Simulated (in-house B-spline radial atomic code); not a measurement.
# Np⁸³⁺: excited configurations

How much energy does it take to promote electrons of Np⁸³⁺ to other shells? Each configuration is solved by itself and compared with the reference.

Program: in-house B-spline radial atomic code version 1. Level of theory: Dirac-Hartree-Fock, average of configuration, Fermi nucleus, basis-set limit. These are calculated values, not measurements, unless marked.

## Step 1: The system

```
element       : neptunium (Z = 93)
charge        : +83
electrons     : 10
configuration : [He] 2s2 2p6
Hamiltonian   : Dirac-Coulomb
nucleus       : Fermi, rms radius 5.744 fm
```

The outer shells:

[He] 2s2 2p6
```
[He] core
2s [↑↓]
2p [↑↓][↑↓][↑↓]
```

The run's settings:

```ini
Z = 93
electrons = 10.0
configuration = [He] 2s2 2p6
hamiltonian = dirac
method = hf
spin_polarised = False
nucleus = fermi
rms_radius = 5.743554869145866
mass_number = 237
atomic_mass = 237.04817164
speed_of_light = 137.035999084
```

From the earlier run of the reference: total energy -18634.714294 hartree. Levels, eight at most:

```tsv
orbital	occupation	energy (eV)	<r> (bohr)
1s1/2	2	-128301.1	0.01343
2s1/2	2	-30798.9	0.05481
2p1/2	2	-30102.3	0.04430
2p3/2	4	-25924.4	0.05420
```

## Step 2: [He] 2s2 2p5 3d1

Changes to the settings of step 1:

```diff
@@ -2,3 +2,3 @@
 electrons = 10.0
-configuration = [He] 2s2 2p6
+configuration = [He] 2s2 2p5 3d1
 hamiltonian = dirac
```

The program writes no log. Results of the run, from its result record (rounded, main fields):

```text
{
  "status": "converged",
  "iterations": 7,
  "energy [hartree]": {"total": -18034.9469199, "kinetic": 23545.3351711, "nuclear": -42418.9131118, "coulomb": 999.89949211, "exact_exchange": -161.268471327},
  "breit [hartree]": {"gaunt": 28.23464, "retardation": -2.283649, "frequency_dependence": -0.7000865},
  "qed [hartree]": {"self_energy": 33.19003, "uehling": -8.587044, "wichmann_kroll": 0.4623199},
  "total_with_corrections [hartree]": -17984.5998991,
  "orbitals [hartree, bohr; first row names the columns]": [
    ["name", "occ", "eps", "<r>"],
    ["1s1/2", 2.0, -4728.8918, 0.013418],
    ["2s1/2", 2.0, -1137.973, 0.054655],
    ["2p1/2", 1.6667, -1114.8432, 0.044126],
    ["2p3/2", 3.3333, -960.16074, 0.053966],
    ["3d3/2", 0.4, -409.64005, 0.11655],
    ["3d5/2", 0.6, -400.20387, 0.12087]
  ],
  "sum_r [bohr^k]": {"-1": 456.2676, "1": 0.5087152, "2": 0.039935},
  "energy_minus_base [hartree]": 599.767374,
  "energy_minus_base_with_corrections [hartree]": 597.41117
}
```

It took 0.28 s on 1 thread, shared host.

energy_minus_base is the energy less that of the reference run.

## Step 3: Configuration [He] 2s2 2p5 5p1

Changes to the settings of step 2:

```diff
@@ -2,3 +2,3 @@
 electrons = 10.0
-configuration = [He] 2s2 2p5 3d1
+configuration = [He] 2s2 2p5 5p1
 hamiltonian = dirac
```

Main fields:

```text
{
  "status": "converged",
  "iterations": 7,
  "energy [hartree]": {"total": -17781.5782889, "kinetic": 23293.8881533, "nuclear": -41860.4618422, "coulomb": 944.875985003, "exact_exchange": -159.880584976},
  "breit [hartree]": {"gaunt": 28.06784, "retardation": -2.237271, "frequency_dependence": -0.7051848},
  "qed [hartree]": {"self_energy": 33.20535, "uehling": -8.59066, "wichmann_kroll": 0.4625463},
  "total_with_corrections [hartree]": -17731.3449446,
  "orbitals [hartree, bohr; first row names the columns]": [
    ["name", "occ", "eps", "<r>"],
    ["1s1/2", 2.0, -4735.0307, 0.013418],
    ["2s1/2", 2.0, -1143.8644, 0.054623],
    ["2p1/2", 1.6667, -1120.8557, 0.044097],
    ["2p3/2", 3.3333, -966.02866, 0.053915],
    ["5p1/2", 0.33333, -156.50675, 0.38916],
    ["5p3/2", 0.66667, -147.65314, 0.41344]
  ],
  "sum_r [bohr^k]": {"-1": 450.2628, "1": 0.7946393, "2": 0.2093494},
  "energy_minus_base [hartree]": 853.136005,
  "energy_minus_base_with_corrections [hartree]": 850.666125
}
```

It took 0.21 s on 1 thread, shared host.

## Step 4: Run with [He] 2s1 2p6 4d1

Changes to the settings of step 3:

```diff
@@ -2,3 +2,3 @@
 electrons = 10.0
-configuration = [He] 2s2 2p5 5p1
+configuration = [He] 2s1 2p6 4d1
 hamiltonian = dirac
```

Main fields:

```text
{
  "status": "converged",
  "iterations": 7,
  "energy [hartree]": {"total": -17729.937179, "kinetic": 22927.7842014, "nuclear": -41470.6184082, "coulomb": 969.512752478, "exact_exchange": -156.615724583},
  "breit [hartree]": {"gaunt": 28.66185, "retardation": -2.412697, "frequency_dependence": -0.8708658},
  "qed [hartree]": {"self_energy": 31.18079, "uehling": -8.028513, "wichmann_kroll": 0.4342443},
  "total_with_corrections [hartree]": -17680.9438111,
  "orbitals [hartree, bohr; first row names the columns]": [
    ["name", "occ", "eps", "<r>"],
    ["1s1/2", 2.0, -4731.6856, 0.013424],
    ["2s1/2", 1.0, -1143.0161, 0.054619],
    ["2p1/2", 2.0, -1117.3148, 0.044114],
    ["2p3/2", 4.0, -962.27011, 0.053971],
    ["4d3/2", 0.4, -229.36915, 0.2374],
    ["4d5/2", 0.6, -225.32494, 0.24275]
  ],
  "sum_r [bohr^k]": {"-1": 446.0602, "1": 0.6261901, "2": 0.08965697},
  "energy_minus_base [hartree]": 904.777115,
  "energy_minus_base_with_corrections [hartree]": 901.067259
}
```

It took 0.28 s on 1 thread, shared host.

## Step 5: Configuration [He] 2s1 2p6 6f1

Changes to the settings of step 4:

```diff
@@ -2,3 +2,3 @@
 electrons = 10.0
-configuration = [He] 2s1 2p6 4d1
+configuration = [He] 2s1 2p6 6f1
 hamiltonian = dirac
```

Main fields:

```text
{
  "status": "converged",
  "iterations": 7,
  "energy [hartree]": {"total": -17602.0747592, "kinetic": 22792.593324, "nuclear": -41181.139337, "coulomb": 942.519886604, "exact_exchange": -156.048632831},
  "breit [hartree]": {"gaunt": 28.54215, "retardation": -2.383127, "frequency_dependence": -0.8697855},
  "qed [hartree]": {"self_energy": 31.17616, "uehling": -8.028908, "wichmann_kroll": 0.4342653},
  "total_with_corrections [hartree]": -17553.175528,
  "orbitals [hartree, bohr; first row names the columns]": [
    ["name", "occ", "eps", "<r>"],
    ["1s1/2", 2.0, -4734.8028, 0.013424],
    ["2s1/2", 1.0, -1145.8817, 0.054606],
    ["2p1/2", 2.0, -1120.2545, 0.044102],
    ["2p3/2", 4.0, -965.13189, 0.053953],
    ["6f5/2", 0.42857, -99.385137, 0.56096],
    ["6f7/2", 0.57143, -98.85039, 0.56462]
  ],
  "sum_r [bohr^k]": {"-1": 442.9475, "1": 0.9485226, "2": 0.3830021},
  "energy_minus_base [hartree]": 1032.63953,
  "energy_minus_base_with_corrections [hartree]": 1028.83554
}
```

Run time: 0.31 s. Hardware: 1 thread, shared host.

## Step 6: [He] 2s2 2p5 6d1

Changes to the settings of step 5:

```diff
@@ -2,3 +2,3 @@
 electrons = 10.0
-configuration = [He] 2s1 2p6 6f1
+configuration = [He] 2s2 2p5 6d1
 hamiltonian = dirac
```

Main fields:

```text
{
  "status": "converged",
  "iterations": 7,
  "energy [hartree]": {"total": -17731.2910507, "kinetic": 23230.5309202, "nuclear": -41737.6730976, "coulomb": 935.609020573, "exact_exchange": -159.757893851},
  "breit [hartree]": {"gaunt": 27.95521, "retardation": -2.218664, "frequency_dependence": -0.698112},
  "qed [hartree]": {"self_energy": 33.18663, "uehling": -8.588673, "wichmann_kroll": 0.4624053},
  "total_with_corrections [hartree]": -17681.1615482,
  "orbitals [hartree, bohr; first row names the columns]": [
    ["name", "occ", "eps", "<r>"],
    ["1s1/2", 2.0, -4736.243, 0.013418],
    ["2s1/2", 2.0, -1144.8188, 0.054618],
    ["2p1/2", 1.6667, -1121.8459, 0.044093],
    ["2p3/2", 3.3333, -966.9768, 0.053911],
    ["6d3/2", 0.4, -101.04129, 0.58616],
    ["6d5/2", 0.6, -99.834081, 0.5939]
  ],
  "sum_r [bohr^k]": {"-1": 448.9425, "1": 0.9800649, "2": 0.4182308},
  "energy_minus_base [hartree]": 903.423243,
  "energy_minus_base_with_corrections [hartree]": 900.849521
}
```

Run time: 0.31 s. Hardware: 1 thread, shared host.

## Step 7: All configurations in order

| net move | configuration | energy above the reference (eV) | with Breit, QED, recoil (eV) | largest <r> (bohr) |
| --- | --- | --- | --- | --- |
| 2p → 3d | [He] 2s2 2p5 3d1 | 16320.5 | 16256.4 | 0.121 |
| 2p → 5p | [He] 2s2 2p5 5p1 | 23215.0 | 23147.8 | 0.413 |
| 2p → 6d | [He] 2s2 2p5 6d1 | 24583.4 | 24513.4 | 0.594 |
| 2s → 4d | [He] 2s1 2p6 4d1 | 24620.2 | 24519.3 | 0.243 |
| 2s → 6f | [He] 2s1 2p6 6f1 | 28099.6 | 27996.0 | 0.565 |

Quantum defects of the promoted electron, δ = n − ζ/√(−2ε) with ζ = 84 and ε its orbital energy in hartree:

| promotion | δ |
| --- | --- |
| 2p → 3d | 0.045 |
| 2p → 5p | 0.160 |
| 2p → 6d | 0.070 |
| 2s → 4d | 0.057 |
| 2s → 6f | 0.033 |

The energies run from 16320.5 eV (2p → 3d) to 28099.6 eV (2s → 6f). 1 of them lies more than 2 % above the ionisation threshold that Koopmans' theorem gives (25924.4 eV), where such states can decay by emitting an electron. Of those tabulated, the defect is largest for 5p (0.16) and least for 6f (0.03). Two partly filled shells share a symmetry and can mix in the average, which may lower the energy, for: 2p → 5p. These are averages over configurations, without correlation, not spectroscopic levels.
